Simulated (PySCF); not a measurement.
**As2 (SMILES [As]#[As]): revPBE/def2-TZVPPD**

What is the energy change on altering one bond length of As2 at revPBE/def2-TZVPPD? The job is set up through a Python script.

The results are computed with PySCF 2.14.0.

5 further runs of the same task are left out: 5 set aside as unsound or not needed. Runs told in other sessions of the task aren't counted.

## (1) The system as given

As2 has 2 atoms, charge 0, and is taken as a singlet. As SMILES, `[As]#[As]`. The shape comes from GFN2-xTB, which is rough for such elements, and wasn't checked as a minimum.

Bond lengths: As1–As2 2.094 Å.

## (2) The energy at revPBE/def2-TZVPPD

input.py

```python
from pyscf import gto, dft

mol = gto.M(
    atom=[
    ('As', (0.000000, 0.000000, 0.000000)),
    ('As', (0.000000, 0.000000, 2.093970)),
],
    basis='def2-tzvppd',
    verbose=3,
    spin=0,
    charge=0,
    max_memory=1860,
)

calc0 = dft.RKS(mol)
calc0.xc = 'revpbe'
calc0.grids.level = 5
calc0.conv_tol = 1e-10
calc0.kernel()
if not calc0.converged:
    calc0 = calc0.newton().run(calc0.mo_coeff, calc0.mo_occ)

energy = calc0.e_tot
print('E(%s) = %.9f' % ('REVPBE', energy))
```

The run is started by

```
$ OMP_NUM_THREADS=1 python input.py
```

Standard output:

```text
converged SCF energy = -4471.41330640135
E(REVPBE) = -4471.413306401
```

Run time: 8.4 s. Hardware: 1 thread of Arm Neoverse V2, shared host; peak memory 0.54 GiB.

## (3) The distorted shape at the same level

job.py

```python
from pyscf import gto, dft

mol = gto.M(
    atom=[
    ('As', (0.000000, 0.000000, -0.628230)),
    ('As', (0.000000, 0.000000, 2.093970)),
],
    verbose=4,
    charge=0,
    basis='def2-tzvppd',
    max_memory=1860,
)

mf = dft.RKS(mol)
mf.xc = 'revpbe'
mf.grids.level = 5
mf.conv_tol = 1e-10
mf.kernel()
if not mf.converged:
    mf = mf.newton().run(mf.mo_coeff, mf.mo_occ)

etot = mf.e_tot
print('Final energy', etot)
```

The run is started by

```
$ OMP_NUM_THREADS=1 python job.py
```

Standard output:

```text
PySCF version 2.14.0

[INPUT] num. atoms = 2
[INPUT] num. electrons = 66
[INPUT] charge = 0
[INPUT] spin (= nelec alpha-beta = 2S) = 0
[INPUT] symmetry False subgroup None
[INPUT] Mole.unit = angstrom
[INPUT] Symbol           X                Y                Z      unit          X                Y                Z       unit  Magmom
[INPUT]  1 As     0.000000000000   0.000000000000  -0.628230000000 AA    0.000000000000   0.000000000000  -1.187182643236 Bohr   0.0
[INPUT]  2 As     0.000000000000   0.000000000000   2.093970000000 AA    0.000000000000   0.000000000000   3.957029813056 Bohr   0.0

nuclear repulsion = 211.694211553846
number of shells = 36
number of NR pGTOs = 218
number of NR cGTOs = 108
basis = def2-tzvppd
ecp = {}

******** <class 'pyscf.dft.rks.RKS'> ********
method = RKS
initial guess = minao
damping factor = 0
level_shift factor = 0
DIIS = <class 'pyscf.scf.diis.CDIIS'>
diis_start_cycle = 1
diis_space = 8
diis_damp = 0
SCF conv_tol = 1e-10
SCF conv_tol_grad = None
SCF max_cycles = 50
direct_scf = True
direct_scf_tol = 1e-13
XC library pyscf.dft.libxc version 7.0.0
    S. Lehtola, C. Steigemann, M. J.T. Oliveira, and M. A.L. Marques.,  SoftwareX 7, 1–5 (2018)
XC functionals = revpbe
    Y. Zhang and W. Yang.,  Phys. Rev. Lett. 80, 890 (1998)
    J. P. Perdew, K. Burke, and M. Ernzerhof.,  Phys. Rev. Lett. 77, 3865 (1996)
    J. P. Perdew, K. Burke, and M. Ernzerhof.,  Phys. Rev. Lett. 78, 1396 (1997)
radial grids:
    Treutler-Ahlrichs [JCP 102, 346 (1995); DOI:10.1063/1.469408] (M4) radial grids

becke partition: Becke, JCP 88, 2547 (1988); DOI:10.1063/1.454033
pruning grids: <function nwchem_prune>
grids dens level: 5
symmetrized grids: False
atomic radii adjust function: <function treutler_atomic_radii_adjust>
small_rho_cutoff = 0
Set gradient conv threshold to 1e-05
Initial guess from minao.
tot grids = 89472
init E= -4469.75500523072
  HOMO = -0.221744102816724  LUMO = -0.169070709295847  gap/eV = 1.43332
cycle= 1 E= -4471.30229134477  delta_E= -1.55  |g|= 0.712  |ddm|=  1.7
  HOMO = -0.209987206246997  LUMO = -0.165914057261664  gap/eV = 1.19929
cycle= 2 E= -4471.2960144724  delta_E= 0.00628  |g|= 0.753  |ddm|= 0.581
  HOMO = -0.20563818757719  LUMO = -0.15698918265091  gap/eV = 1.32381
cycle= 3 E= -4471.33487469645  delta_E= -0.0389  |g|= 0.016  |ddm|= 0.322
  HOMO = -0.208895141855902  LUMO = -0.16026134174314  gap/eV = 1.32339
cycle= 4 E= -4471.33491902598  delta_E= -4.43e-05  |g|= 0.00358  |ddm|= 0.0252
  HOMO = -0.208227555419987  LUMO = -0.159689612053503  gap/eV = 1.32078
cycle= 5 E= -4471.33492234791  delta_E= -3.32e-06  |g|= 0.0014  |ddm|= 0.0056
  HOMO = -0.208258771589315  LUMO = -0.159672959676781  gap/eV = 1.32209
cycle= 6 E= -4471.3349230759  delta_E= -7.28e-07  |g|= 6.62e-05  |ddm|= 0.00151
  HOMO = -0.20826110250018  LUMO = -0.159677010072075  gap/eV = 1.32204
cycle= 7 E= -4471.33492307688  delta_E= -9.76e-10  |g|= 2.71e-06  |ddm|= 6.95e-05
  HOMO = -0.208260418542383  LUMO = -0.159676350683201  gap/eV = 1.32204
cycle= 8 E= -4471.33492307689  delta_E= -8.19e-12  |g|= 3.63e-07  |ddm|= 4.48e-06
  HOMO = -0.208260545125646  LUMO = -0.159676453053394  gap/eV = 1.32204
Extra cycle  E= -4471.33492307688  delta_E= 3.64e-12  |g|= 1.01e-06  |ddm|= 1.27e-06
converged SCF energy = -4471.33492307688
Final energy -4471.334923076884
```

Run time: 8.4 s. Hardware: 1 thread of Arm Neoverse V2, shared host; peak memory 0.54 GiB.

## (4) Summary of results

Level: revPBE/def2-TZVPPD.

```
                                                           quantity           value
                                          first shape: total energy  -4471.41331 Eh
                                         first shape: dipole moment          0.00 D
                                           first shape: HOMO energy        -6.49 eV
                                           first shape: LUMO energy        -3.31 eV
                                         first shape: HOMO–LUMO gap         3.18 eV
                                      distorted shape: total energy  -4471.33492 Eh
                                     distorted shape: dipole moment          0.00 D
                                       distorted shape: HOMO energy        -5.67 eV
                                       distorted shape: LUMO energy        -4.35 eV
                                     distorted shape: HOMO–LUMO gap         1.32 eV
energy change with the As1–As2 bond stretched from 2.094 to 2.722 Å        2.133 eV
```

In words: With the As1–As2 bond stretched from 2.094 to 2.722 Å the energy rises by 2.13 eV (49 kcal/mol). The first shape isn't relaxed at this level, so the change isn't measured from a minimum.
